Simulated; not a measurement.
# NbP2: other elements on the same sites

Aim: put other elements on the sites of NbP2 (Nb → Ta, P → Sb), relax each crystal within the symmetry of the start, and see how size, gap and stability follow.

Program: an electronic-structure code. Level of theory: DFT r2SCAN, scalar-relativistic, plane waves, PAW. These are calculated values, not measurements.

1 further run of the same task is left out (set aside as unsound or not needed).

**1. The structure to begin with**

Symmetry: C2/m, No. 12, monoclinic system. Conventional cell: a = 8.872 Å, b = 3.294 Å, c = 7.558 Å, α = 90.00°, β = 119.06°, γ = 90.00°. Around Nb (site symmetry m) lie 8 P at 2.58 to 2.63 Å. P (site symmetry m) is surrounded by 5 Nb at 2.61 to 2.63 Å. Around P (site symmetry m) lie 1 P at 2.20 Å and 3 Nb at 2.58 Å.

As a file:

```
Nb P
1.0
     4.43591   -1.64713    0.00157
     4.43591    1.64713    0.00157
    -3.67320    0.00000    6.60591
Nb P
2 4
Cartesian
  4.5179 0.0000 5.2824
  0.6807 0.0000 1.3266
  1.9846 0.0000 5.9553
  3.2140 0.0000 0.6538
  -0.7516 0.0000 3.4777
  5.9502 0.0000 3.1314
```

It goes back to an entry of the Materials Project, which need not be the stable form.

This cell was relaxed beforehand with the same method: volume 16.09 Å³/atom, gap on the mesh none (metal).

**2. The substitution Nb → Ta, P → Sb**

The start of TaSb2: fractional positions of relaxed NbP2, cell scaled by 1.122, a guess from tabulated radii.

**3. A first look at the start (TaSb2)**

input.yaml

```yaml
crystal:
  lattice:
    - [4.9762889259, -1.8477847479, 0.0017616581]
    - [4.9762889259, 1.8477847479, 0.0017616581]
    - [-4.1206633602, 0.0, 7.4106342959]
  atoms:
    - { symbol: Ta, position: [0.8401605865, 0.8401605865, 0.7992551271] }
    - { symbol: Ta, position: [0.1598394135, 0.1598394135, 0.2007448729] }
    - { symbol: Sb, position: [0.5968330662, 0.5968330662, 0.901226091] }
    - { symbol: Sb, position: [0.4031669338, 0.4031669338, 0.098773909] }
    - { symbol: Sb, position: [0.1332273769, 0.1332273769, 0.5263881007] }
    - { symbol: Sb, position: [0.8667726231, 0.8667726231, 0.4736118993] }
basis:
  ecutwfc: 500
kpoints:
  mp_grid: { grid: [6, 6, 4] }
hamiltonian:
  xc: r2scan
scf:
  occupations: { method: gaussian, width: 0.1 }
output:
  forces: true
  stress: true
  eigenvalues: true
```

The run is started by

```sh
> dft run input.yaml --threads 1 --pin off --max-ram 2560MiB --backend cpu --events-out ev --progress --plain --runs-dir out
```

Output, shortened:

```text
[...]
SCF converged after 7 iterations
Free energy (F): -45885.464366 eV
[...]
E sigma→0 (E₀):  -45885.463571 eV
Entropy (-TS):   -0.001590 eV (-0.265 meV/atom)
Fermi energy:    14.391537 eV
[...]
--- Forces (eV/Å), atoms counted from 1 ---
  atom   1  Ta     0.29795595     0.00000000     0.57238401
  atom   2  Ta    -0.29795595     0.00000000    -0.57238401
  atom   3  Sb     0.16410600    -0.00000000    -0.34870526
  atom   4  Sb    -0.16410600     0.00000000     0.34870526
  atom   5  Sb     4.04559913     0.00000000     0.92044383
  atom   6  Sb    -4.04559913    -0.00000000    -0.92044383
[...]
--- Stress (GPa, compression-positive) ---
       13.794705       0.000000       0.516303
        0.000000      -2.556327      -0.000000
        0.516303      -0.000000      -4.980487
  P = ⅓ Tr σ = 2.0860 GPa (20.860 kbar)
--- Band table (eV; the first three rows and the last of 47) ---
[...]
```

It took 39 s on 1 thread of Intel Xeon Platinum 8259CL at 2.50GHz (Skylake/Cascade Lake), shared host; peak memory 1.1 GiB.

The probe gives pressure 2.1 GPa, largest force 4.15 eV/Å, gap on this mesh none (metal). With stress or forces this large, a rough relaxation on a coarse mesh goes ahead of the careful one.

**4. Rough relaxation on the coarse mesh (TaSb2)**

input.yaml: that of step 3 with these lines changed.

```diff
@@ -24 +24,6 @@
   eigenvalues: true
+relax:
+  adjacent_minimum: "off"
+  f_tol: 0.05
+  max_steps: 60
+  cell: { stress_tol: 0.5 }
```

The run is started by

```sh
> dft run input.yaml --threads 1 --pin off --max-ram 2560MiB --backend cpu --events-out ev --progress --plain --runs-dir out
```

Output:

```text
Warning: RAYON_NUM_THREADS=1 ignored (pool sized by the plan → 1); use --threads N
Engine: dft, x86_64-unknown-linux-gnu
Pseudopotentials: kind: paw
Pseudopotential: Ta, paw, valence charge 13, recommended cutoff 500 eV (meta_gga), Ta.paw
Pseudopotential: Sb, paw, valence charge 15, recommended cutoff 500 eV (meta_gga), Sb.paw
Functional definition: r2SCAN
  parameter k0 = 0.174
  parameter k1 = 0.065
  parameter a1 = 4.9479
  exchange = r2scan_x(k0 = k0, k1 = k1, a1 = a1)
  correlation = r2scan_c
Crystal: 6 atoms, lattice volume = 136.310 Å³
Basis set: ecut = 500 eV, 3473 PW (Γ), exchange–correlation on 160×160×256 points (64 copies of the dense FFT grid, shifted against one another)
Bands: 52, of which v1, the nominal top of the filled ones, is band 43 counted from 1 (42 counted from 0)
Symmetry: 4 space group operations
Space group: C2/m (ITA 12), of the structure as read, at distance tolerance 5.1e-5 Å
k-points: 47 of 144
Non-local potential: Ta, projectors of the file, l = 0: 3, l = 1: 2, l = 2: 2, l = 3: 1
Non-local potential: Sb, projectors of the file, l = 0: 2, l = 1: 2, l = 2: 2, l = 3: 2
PAW form: soft (Blöchl's): semilocal exchange-correlation on the pseudo side does not see the compensation charge
PAW frozen core: Ta, regenerated for the run's functional (the file was generated under x = pbe(κ = 0.804, μ = 0.2195149727645171), c = pbe(β = 0.06672455060314922))
PAW frozen core: Sb, regenerated for the run's functional (the file was generated under x = pbe(κ = 0.804, μ = 0.2195149727645171), c = pbe(β = 0.06672455060314922))
PAW one-centre angular grid: Ta, 590 points (default); XC on 160 Gauss nodes
PAW one-centre angular grid: Sb, 590 points (default); XC on 160 Gauss nodes
Initial density: superposition of atomic densities (neutral atoms: chi_scale 0, normalization atom), corrected by the library's trained network
Initial wavefunctions: pseudopotential atomic-orbital guess
Functional: x = r2scan, c = r2scan; τ floored in thin density (d = 2e-4 eV/Å³)
SCF iter   1: F=—  HF=-45885.335571 eV  |F-HF|=—  |Δ(HF+E_count)|=         —  Δρ=7.00e-3  dr2=4.15e-2  dr2_τ=3.10e-2  ethr=1.77e-3  ⟨swp⟩=7.0  Hψ=10619  notcnv=0
preconditioner: auto → Resta (q_TF=auto, 2.527 Å⁻¹)  ε∞=6.3  [insulator: Δε(μ)=0.129 eV  Ē_g=7.535 eV  σ=0.100 eV  W_gap=0.64  n_scr=30 (ndim 8)  ℏωp=17.4 eV  f_vac=0.000  D(μ)=0.41/eV (n_scr^D=0)  ε∞_Penn≈6.3]
SCF iter   2: F=—  HF=-45885.455762 eV  |F-HF|=—  |Δ(HF+E_count)|=   1.20e-1  Δρ=4.43e-3  dr2=1.63e-2  dr2_τ=9.28e-4  ethr=4.82e-5  ⟨swp⟩=2.0  Hψ=5031  notcnv=0  defer=120
SCF iter   3: F=—  HF=-45885.464278 eV  |F-HF|=—  |Δ(HF+E_count)|=   8.52e-3  Δρ=4.64e-4  dr2=3.67e-4  dr2_τ=6.69e-5  ethr=1.89e-5  ⟨swp⟩=2.2  Hψ=4231  notcnv=0  defer=120
SCF iter   4: F=—  HF=-45885.464457 eV  |F-HF|=—  |Δ(HF+E_count)|=   1.79e-4  Δρ=1.72e-4  dr2=4.45e-5  dr2_τ=6.43e-6  ethr=4.27e-7  ⟨swp⟩=2.0  Hψ=3130  notcnv=0  defer=120
SCF iter   5: F=—  HF=-45885.464364 eV  |F-HF|=—  |Δ(HF+E_count)|=   9.33e-5  Δρ=6.94e-5  dr2=1.23e-5  dr2_τ=1.07e-6  ethr=5.18e-8  ⟨swp⟩=2.0  Hψ=3077  notcnv=0  defer=120
SCF iter   6: F=—  HF=-45885.464366 eV  |F-HF|=—  |Δ(HF+E_count)|=   1.72e-6  Δρ=2.17e-5  dr2=1.12e-6  dr2_τ=4.12e-8  ethr=1.43e-8  ⟨swp⟩=2.0  Hψ=3029  notcnv=0  defer=120
SCF iter   7: F=-45885.464366 eV  HF=-45885.464366 eV  |F-HF|=1.20e-8  |Δ(HF+E_count)|=   1.58e-7  Δρ=4.94e-6  dr2=3.52e-8  dr2_τ=1.04e-9  ethr=1.16e-10  ⟨swp⟩=8.8  Hψ=11539  notcnv=0
SCF 1 converged in 7 iterations: F = -45885.464366 eV  dr2 = 3.52e-8
relax step   1: F+E_penalty+E_count = -45885.46436605 eV  Δ(F+E_penalty+E_count) = +0.000e0 eV  max|allowed force component| = 4.046e0 eV/Å  Δτ_max = 0.0000 Å  P = +2.086 GPa  Ω = 136.310 Å³  (7 SCF iters, dr2 threshold 1.00e-7 eV, accepted)
Crystal: 6 atoms, lattice volume = 135.484 Å³
Basis set: ecut = 500 eV, 3437 PW (Γ), exchange–correlation on 160×160×256 points (64 copies of the dense FFT grid, shifted against one another)
Initial density: handed on by an earlier stage of this run
Initial wavefunctions: those handed on with the density
iter 1 solved again at ethr=1.04e-3 eV; its pass at ethr=3.10e-3 eV (dr2=8.92e-1 eV) is discarded
SCF iter   1: F=—  HF=-45884.613853 eV  |F-HF|=—  |Δ(HF+E_count)|=         —  Δρ=1.43e-2  dr2=8.84e-1  dr2_τ=2.98e0  ethr=1.04e-3  ⟨swp⟩=1.0  Hψ=13904  notcnv=0
preconditioner: auto → Kerker (q_TF=auto, 2.529 Å⁻¹)  [metal: Δε(μ)=0.101 eV  Ē_g=7.486 eV  σ=0.100 eV  W_gap=0.47  n_scr=38 (ndim 8)  ℏωp=17.5 eV  f_vac=0.000  D(μ)=0.89/eV (n_scr^D=2)]
SCF iter   2: F=—  HF=-45886.130246 eV  |F-HF|=—  |Δ(HF+E_count)|=    1.52e0  Δρ=8.33e-3  dr2=2.17e-1  dr2_τ=5.95e-3  ethr=1.03e-3  ⟨swp⟩=3.1  Hψ=4911  notcnv=0
preconditioner: auto → Resta (q_TF=auto, 2.529 Å⁻¹)  ε∞=6.3  [insulator: Δε(μ)=0.121 eV  Ē_g=7.562 eV  σ=0.100 eV  W_gap=0.54  n_scr=38 (ndim 8)  ℏωp=17.5 eV  f_vac=0.000  D(μ)=0.89/eV (n_scr^D=2)  ε∞_Penn≈6.3]
SCF iter   3: F=—  HF=-45886.113981 eV  |F-HF|=—  |Δ(HF+E_count)|=   1.63e-2  Δρ=2.70e-3  dr2=2.68e-2  dr2_τ=2.34e-3  ethr=2.53e-4  ⟨swp⟩=2.0  Hψ=3422  notcnv=0  defer=99
SCF iter   4: F=—  HF=-45886.113070 eV  |F-HF|=—  |Δ(HF+E_count)|=   9.11e-4  Δρ=8.41e-4  dr2=2.48e-3  dr2_τ=3.41e-5  ethr=3.11e-5  ⟨swp⟩=2.0  Hψ=2857  notcnv=0  defer=99
SCF iter   5: F=—  HF=-45886.112900 eV  |F-HF|=—  |Δ(HF+E_count)|=   1.70e-4  Δρ=3.54e-4  dr2=4.24e-4  dr2_τ=3.04e-5  ethr=2.88e-6  ⟨swp⟩=2.0  Hψ=2954  notcnv=0  defer=99
SCF iter   6: F=—  HF=-45886.112778 eV  |F-HF|=—  |Δ(HF+E_count)|=   1.22e-4  Δρ=1.06e-4  dr2=2.82e-5  dr2_τ=1.45e-6  ethr=4.93e-7  ⟨swp⟩=2.0  Hψ=2977  notcnv=0  defer=100
SCF iter   7: F=—  HF=-45886.112776 eV  |F-HF|=—  |Δ(HF+E_count)|=   1.91e-6  Δρ=2.83e-5  dr2=1.85e-6  dr2_τ=3.79e-8  ethr=3.28e-8  ⟨swp⟩=2.0  Hψ=3975  notcnv=0  defer=100
SCF iter   8: F=-45886.112776 eV  HF=-45886.112776 eV  |F-HF|=6.75e-9  |Δ(HF+E_count)|=   5.54e-7  Δρ=5.69e-6  dr2=5.01e-8  dr2_τ=1.95e-9  ethr=6.98e-10  ⟨swp⟩=11.1  Hψ=11735  notcnv=0
SCF 2 converged in 8 iterations: F = -45886.112776 eV  dr2 = 5.01e-8
relax step   2: F+E_penalty+E_count = -45886.11277642 eV  Δ(F+E_penalty+E_count) = -6.484e-1 eV  max|allowed force component| = 1.314e0 eV/Å  Δτ_max = 0.1957 Å  P = +1.856 GPa  Ω = 135.484 Å³  energy of the carried Pulay correction = +1.417e-4 eV  (8 SCF iters, dr2 threshold 6.00e-7 eV, accepted)
Crystal: 6 atoms, lattice volume = 133.852 Å³
Basis set: ecut = 500 eV, 3399 PW (Γ), exchange–correlation on 160×160×256 points (64 copies of the dense FFT grid, shifted against one another)
iter 1 solved again at ethr=1.25e-4 eV; its pass at ethr=3.10e-3 eV (dr2=1.08e-1 eV) is discarded
SCF iter   1: F=—  HF=-45884.632859 eV  |F-HF|=—  |Δ(HF+E_count)|=         —  Δρ=1.01e-2  dr2=1.08e-1  dr2_τ=1.71e0  ethr=1.25e-4  ⟨swp⟩=1.0  Hψ=14083  notcnv=0
preconditioner: auto → Kerker (q_TF=auto, 2.534 Å⁻¹)  [metal: Δε(μ)=0.039 eV  Ē_g=7.417 eV  σ=0.100 eV  W_gap=0.21  n_scr=38 (ndim 8)  ℏωp=17.6 eV  f_vac=0.000  D(μ)=1.27/eV (n_scr^D=4)]
SCF iter   2: F=—  HF=-45885.692909 eV  |F-HF|=—  |Δ(HF+E_count)|=    1.06e0  Δρ=7.35e-3  dr2=8.63e-2  dr2_τ=2.76e-3  ethr=1.25e-4  ⟨swp⟩=3.0  Hψ=5580  notcnv=0
SCF iter   3: F=—  HF=-45885.689580 eV  |F-HF|=—  |Δ(HF+E_count)|=   3.33e-3  Δρ=3.69e-3  dr2=2.48e-2  dr2_τ=5.46e-4  ethr=1.00e-4  ⟨swp⟩=1.8  Hψ=2817  notcnv=0
SCF iter   4: F=—  HF=-45885.689968 eV  |F-HF|=—  |Δ(HF+E_count)|=   3.88e-4  Δρ=6.47e-4  dr2=6.50e-4  dr2_τ=1.70e-4  ethr=2.88e-5  ⟨swp⟩=2.0  Hψ=3800  notcnv=0
SCF iter   5: F=—  HF=-45885.690327 eV  |F-HF|=—  |Δ(HF+E_count)|=   3.59e-4  Δρ=3.28e-4  dr2=2.04e-4  dr2_τ=4.73e-6  ethr=7.56e-7  ⟨swp⟩=2.0  Hψ=3793  notcnv=0
SCF iter   6: F=—  HF=-45885.690296 eV  |F-HF|=—  |Δ(HF+E_count)|=   3.12e-5  Δρ=8.86e-5  dr2=1.50e-5  dr2_τ=4.11e-7  ethr=2.37e-7  ⟨swp⟩=2.0  Hψ=3113  notcnv=0
SCF iter   7: F=—  HF=-45885.690300 eV  |F-HF|=—  |Δ(HF+E_count)|=   4.37e-6  Δρ=3.52e-5  dr2=3.47e-6  dr2_τ=5.79e-8  ethr=1.74e-8  ⟨swp⟩=2.0  Hψ=4053  notcnv=0
SCF iter   8: F=—  HF=-45885.690301 eV  |F-HF|=—  |Δ(HF+E_count)|=   5.05e-7  Δρ=1.42e-5  dr2=6.32e-7  dr2_τ=2.15e-8  ethr=4.04e-9  ⟨swp⟩=2.0  Hψ=3110  notcnv=0
SCF iter   9: F=-45885.690301 eV  HF=-45885.690301 eV  |F-HF|=7.98e-8  |Δ(HF+E_count)|=   3.31e-8  Δρ=6.66e-6  dr2=1.28e-7  dr2_τ=2.39e-9  ethr=6.98e-10  ⟨swp⟩=7.4  Hψ=8637  notcnv=0
SCF 3 converged in 9 iterations: F = -45885.690301 eV  dr2 = 1.28e-7
relax step   3: F+E_penalty+E_count = -45885.69030067 eV  Δ(F+E_penalty+E_count) = +4.225e-1 eV  max|allowed force component| = 2.280e0 eV/Å  Δτ_max = 0.2000 Å  P = +1.096 GPa  Ω = 133.852 Å³  energy of the carried Pulay correction = +4.242e-4 eV  (9 SCF iters, dr2 threshold 6.00e-7 eV, rejected (line search))
[... 16 lines left out ...]
relax step   4: F+E_penalty+E_count = -45886.21428197 eV  Δ(F+E_penalty+E_count) = -1.015e-1 eV  max|allowed force component| = 1.015e-1 eV/Å  Δτ_max = 0.0669 Å  P = -0.891 GPa  Ω = 137.634 Å³  energy of the carried Pulay correction = -2.254e-4 eV  (10 SCF iters, accepted)
[... 11 lines left out ...]
relax step   5: F+E_penalty+E_count = -45886.21911078 eV  Δ(F+E_penalty+E_count) = -4.829e-3 eV  max|allowed force component| = 3.013e-2 eV/Å  Δτ_max = 0.0114 Å  P = +0.168 GPa  Ω = 136.210 Å³  energy of the carried Pulay correction = +1.704e-5 eV  (6 SCF iters, dr2 threshold 6.00e-7 eV, accepted)
Initial wavefunctions: pseudopotential atomic-orbital guess (no wavefunctions were taken with the density)
iter 1 solved again at ethr=2.77e-8 eV; its pass at ethr=3.10e-3 eV (dr2=2.39e-5 eV) is discarded
SCF iter   1: F=—  HF=-45886.219287 eV  |F-HF|=—  |Δ(HF+E_count)|=         —  Δρ=6.66e-5  dr2=6.90e-7  dr2_τ=4.58e-6  ethr=2.77e-8  ⟨swp⟩=4.0  Hψ=17689  notcnv=0
preconditioner: auto → Kerker (q_TF=auto, 2.527 Å⁻¹)  [metal: Δε(μ)=0.005 eV  Ē_g=7.497 eV  σ=0.100 eV  W_gap=0.03  n_scr=38 (ndim 8)  ℏωp=17.4 eV  f_vac=0.000  D(μ)=0.91/eV (n_scr^D=2)]
SCF iter   2: F=—  HF=-45886.219252 eV  |F-HF|=—  |Δ(HF+E_count)|=   3.44e-5  Δρ=3.48e-5  dr2=2.27e-7  dr2_τ=3.11e-7  ethr=8.02e-10  ⟨swp⟩=2.0  Hψ=4270  notcnv=0
SCF iter   3: F=—  HF=-45886.219258 eV  |F-HF|=—  |Δ(HF+E_count)|=   5.93e-6  Δρ=2.58e-6  dr2=1.83e-8  dr2_τ=1.19e-9  ethr=2.63e-10  ⟨swp⟩=2.0  Hψ=4330  notcnv=0
SCF iter   4: F=-45886.219258 eV  HF=-45886.219258 eV  |F-HF|=1.25e-9  |Δ(HF+E_count)|=   4.67e-9  Δρ=1.29e-6  dr2=4.59e-9  dr2_τ=2.37e-10  ethr=6.98e-12  ⟨swp⟩=7.0  Hψ=9163  notcnv=0
SCF 6 converged in 4 iterations: F = -45886.219258 eV  dr2 = 4.59e-9
relax step   6: F+E_penalty+E_count = -45886.21925804 eV  Δ(F+E_penalty+E_count) = -1.473e-4 eV  max|allowed force component| = 3.008e-2 eV/Å  Δτ_max = 0.0000 Å  P = +0.169 GPa  Ω = 136.210 Å³  stress off target by 2.97e-1 GPa  SCF on the basis re-selected at this cell (its energy is not comparable with the rows above)  (4 SCF iters)
basis re-selected at this cell: Δ(F+E_penalty+E_count) = -1.473e-4 eV, ΔP = +0.001 GPa vs the last step (what re-selecting the basis moved, of the pressure what is left beyond the Pulay correction that the steps carried, after the strain that the cell walked since its last selection, with what the two solves' SCF thresholds leave and, on support functions, any second-order correction that the steps lacked; it is no measure of the basis error at this ecutwfc). This SCF's stress stands 2.97e-1 GPa from its target on what of the cell is left free (relax.cell.stress_tol is 5.00e-1 GPa) and its largest allowed force component is 3.01e-2 eV/Å (relax.f_tol is 5.00e-2 eV/Å): within both
SCF converged after 4 iterations
Free energy (F): -45886.219258 eV
Harris-Foulkes:  -45886.219258 eV  (|F-HF|=1.25e-9)
Internal energy: -45886.214718 eV  (E = F + TS)
E sigma→0 (E₀):  -45886.216988 eV
Entropy (-TS):   -0.004540 eV (-0.757 meV/atom)
Fermi energy:    14.310497 eV
--- Per-component energies (eV) ---
  E_band       = -814.879062
  E_kinetic    = 1565.214349
  E_local      = -6908.504795  (includes V_loc(G=0)·N_el)
  E_nonlocal   = 1487.028645
  E_hartree    = 3065.253311
  E_xc         = -920.360770
  E_vxc        = -857.680767  (∫ρ·V_xc dr)
  E_paw        = -35260.915131  (= ΣΔE_a)
  E_vpaw       = -2281.068055  (= ΣTr[D̂ρ^β])
  E_aug_tail   = 0.000157  (compensation charges beyond the density's cutoff)
  E_vtau       = 49.625865  (kinetic-family band-sum trace: ∫τ·v_τ [+ j·A + Jᵃ·Aᵃ] dr)
  E_ewald      = -8914.442070
  E_core_change = 0.511587  (= ΣΔE_core)
  E_smearing   = -0.004540  (= −TS)
  E_closure    = 0.000000  (closes the sum)
  Σ components = -45886.219258   (vs F -45886.219258, Δ=0.00e0)
--- Forces (eV/Å), atoms counted from 1 ---
  atom   1  Ta    -0.00129284    -0.00000000     0.02483791
  atom   2  Ta     0.00129284     0.00000000    -0.02483791
  atom   3  Sb    -0.03008224    -0.00000000     0.00389396
  atom   4  Sb     0.03008224     0.00000000    -0.00389396
  atom   5  Sb     0.00402112    -0.00000000     0.01745099
  atom   6  Sb    -0.00402112     0.00000000    -0.01745099
  max |Σ_I F_I| component: 3.47e-18 eV/Å
--- Stress (GPa, compression-positive) ---
        0.184383      -0.000000       0.001270
       -0.000000       0.297378      -0.000000
        0.001270      -0.000000       0.025220
  P = ⅓ Tr σ = 0.1690 GPa (1.690 kbar)
--- Band table (eV; the first three rows and the last of 47) ---
  k-point 0: bands = ["-55.7826", "-55.7732", "-21.7010", "-21.6760", "-21.6722", "-21.6518", "-21.6501", "-21.5031", "-15.6532", "-15.5713", "-15.5448", "-15.5190", "-15.4811", "-15.4477", "-15.4408", "-15.4353", "-15.4305", "-15.3830", "-15.3251", "-15.3109", "-15.3001", "-15.2905", "-15.2725", "-15.2671", "-15.2658", "-15.2647", "-15.2521", "-15.2148", "0.9994", "3.1328", "4.9167", "6.4432", "8.2873", "8.9437", "9.7986", "11.3287", "12.3865", "12.4041", "12.4412", "12.6756", "13.2652", "13.2794", "13.6844", "14.9837", "15.8672", "16.4308", "16.8561", "17.3507", "17.4989", "17.7518", "18.5557", "18.5915"]
  k-point 1: bands = ["-55.7826", "-55.7732", "-21.7007", "-21.6756", "-21.6719", "-21.6523", "-21.6504", "-21.5034", "-15.6532", "-15.5714", "-15.5447", "-15.5188", "-15.4810", "-15.4477", "-15.4408", "-15.4348", "-15.4304", "-15.3829", "-15.3258", "-15.3111", "-15.3001", "-15.2905", "-15.2724", "-15.2676", "-15.2660", "-15.2646", "-15.2519", "-15.2148", "1.1832", "2.6239", "5.2209", "6.5150", "8.4978", "9.1368", "9.7000", "11.6005", "11.6771", "12.1949", "12.5918", "12.6409", "13.1608", "13.3538", "13.5268", "15.1050", "15.8887", "16.0456", "16.7407", "17.3783", "17.4536", "17.8110", "18.7545", "18.8995"]
  k-point 2: bands = ["-55.7826", "-55.7732", "-21.7003", "-21.6753", "-21.6717", "-21.6528", "-21.6506", "-21.5036", "-15.6531", "-15.5714", "-15.5446", "-15.5186", "-15.4810", "-15.4477", "-15.4408", "-15.4342", "-15.4304", "-15.3827", "-15.3265", "-15.3114", "-15.3000", "-15.2905", "-15.2722", "-15.2680", "-15.2662", "-15.2645", "-15.2518", "-15.2149", "1.5442", "2.0283", "5.4105", "6.5751", "8.9775", "9.1499", "9.9856", "10.4593", "12.2000", "12.2271", "12.3966", "12.4838", "13.0087", "13.2794", "13.9615", "14.4274", "16.0084", "16.3831", "16.4631", "17.3667", "17.4457", "17.7173", "18.5030", "19.0467"]
  k-point 46: bands = ["-55.7826", "-55.7732", "-21.7016", "-21.6784", "-21.6714", "-21.6531", "-21.6496", "-21.5033", "-15.6859", "-15.6432", "-15.5316", "-15.4842", "-15.4598", "-15.4464", "-15.4307", "-15.4207", "-15.3999", "-15.3989", "-15.3320", "-15.3193", "-15.2929", "-15.2836", "-15.2773", "-15.2743", "-15.2736", "-15.2571", "-15.2360", "-15.2216", "2.3658", "2.8252", "4.2636", "4.3721", "7.9461", "8.5165", "11.9217", "12.2735", "12.4209", "12.4816", "12.8047", "13.1239", "13.7447", "13.7675", "14.3098", "14.6870", "15.3685", "15.9488", "16.1188", "17.2215", "17.3858", "17.5283", "18.3576", "18.8329"]
--- Relaxed structure (5 steps of the walk, 4 accepted, 1 SCFs on fresh bases) ---
  F+E_penalty+E_count = -45886.21925804 eV   max|allowed force component| = 3.008e-2 eV/Å   (the final SCF, on the basis selected at the relaxed cell)
  cell:  # Å, volume = 136.2104 Å³
    - [5.134756454202689, -1.8414855206647227, 0.004333825917384944]
    - [5.134756454202689, 1.8414855206647227, 0.00433382591738494]
    - [-4.247978561123586, -3.5736411530597523e-17, 7.199061936170732]
  atoms:
    - { symbol: Ta, position: [0.8489995484711862, 0.8489995484711862, 0.8103642039558768] }
    - { symbol: Ta, position: [0.15100045152881403, 0.15100045152881403, 0.1896357960441235] }
    - { symbol: Sb, position: [0.5954753168791027, 0.5954753168791027, 0.8900336461268347] }
    - { symbol: Sb, position: [0.4045246831208973, 0.4045246831208973, 0.10996635387316528] }
    - { symbol: Sb, position: [0.14812842668812168, 0.14812842668812168, 0.5343551616312008] }
    - { symbol: Sb, position: [0.8518715733118783, 0.8518715733118783, 0.46564483836879944] }
```

Wall time 4.1 min (1 thread of Intel Xeon Platinum 8259CL at 2.50GHz (Skylake/Cascade Lake), shared host); peak memory 1.1 GiB.

The steps of the relaxation:

```csv
step,E - E(step 1) (eV/cell),largest force component (eV/Å),pressure (GPa),volume (Å³)
1,0.0000,4.0456,2.09,136.31
2,-0.6484,1.3141,1.86,135.48
3,-0.2259,2.2805,1.10,133.85
4,-0.7499,0.1015,-0.89,137.63
5,-0.7547,0.0301,0.17,136.21
6,-0.7549,0.0301,0.17,136.21
```

Step 1 is the start. Step 6 repeats the geometry before it on a plane-wave basis chosen anew for that cell, so its energy need not be comparable with the rows above. Step 3 was tried and not accepted.

Lengths and angles in the start's conventional setting:

|  | before | after | change |
| --- | --- | --- | --- |
| a (Å) | 9.953 | 10.270 | +3.2 % |
| b (Å) | 3.696 | 3.683 | -0.3 % |
| c (Å) | 8.479 | 8.359 | -1.4 % |
| β (°) | 119.06 | 120.50 | +1.2 % |
| volume (Å³/atom) | 22.72 | 22.70 | -0.1 % |
| shortest distance (Å) | 2.466 | 2.795 | +13.4 % |
| space group (0.01 Å) | C2/m | C2/m | same |

Forces and stress were held to the start's 4 operations: a distortion of lower symmetry was not tested.

(Part 1 of 2 ends here.)
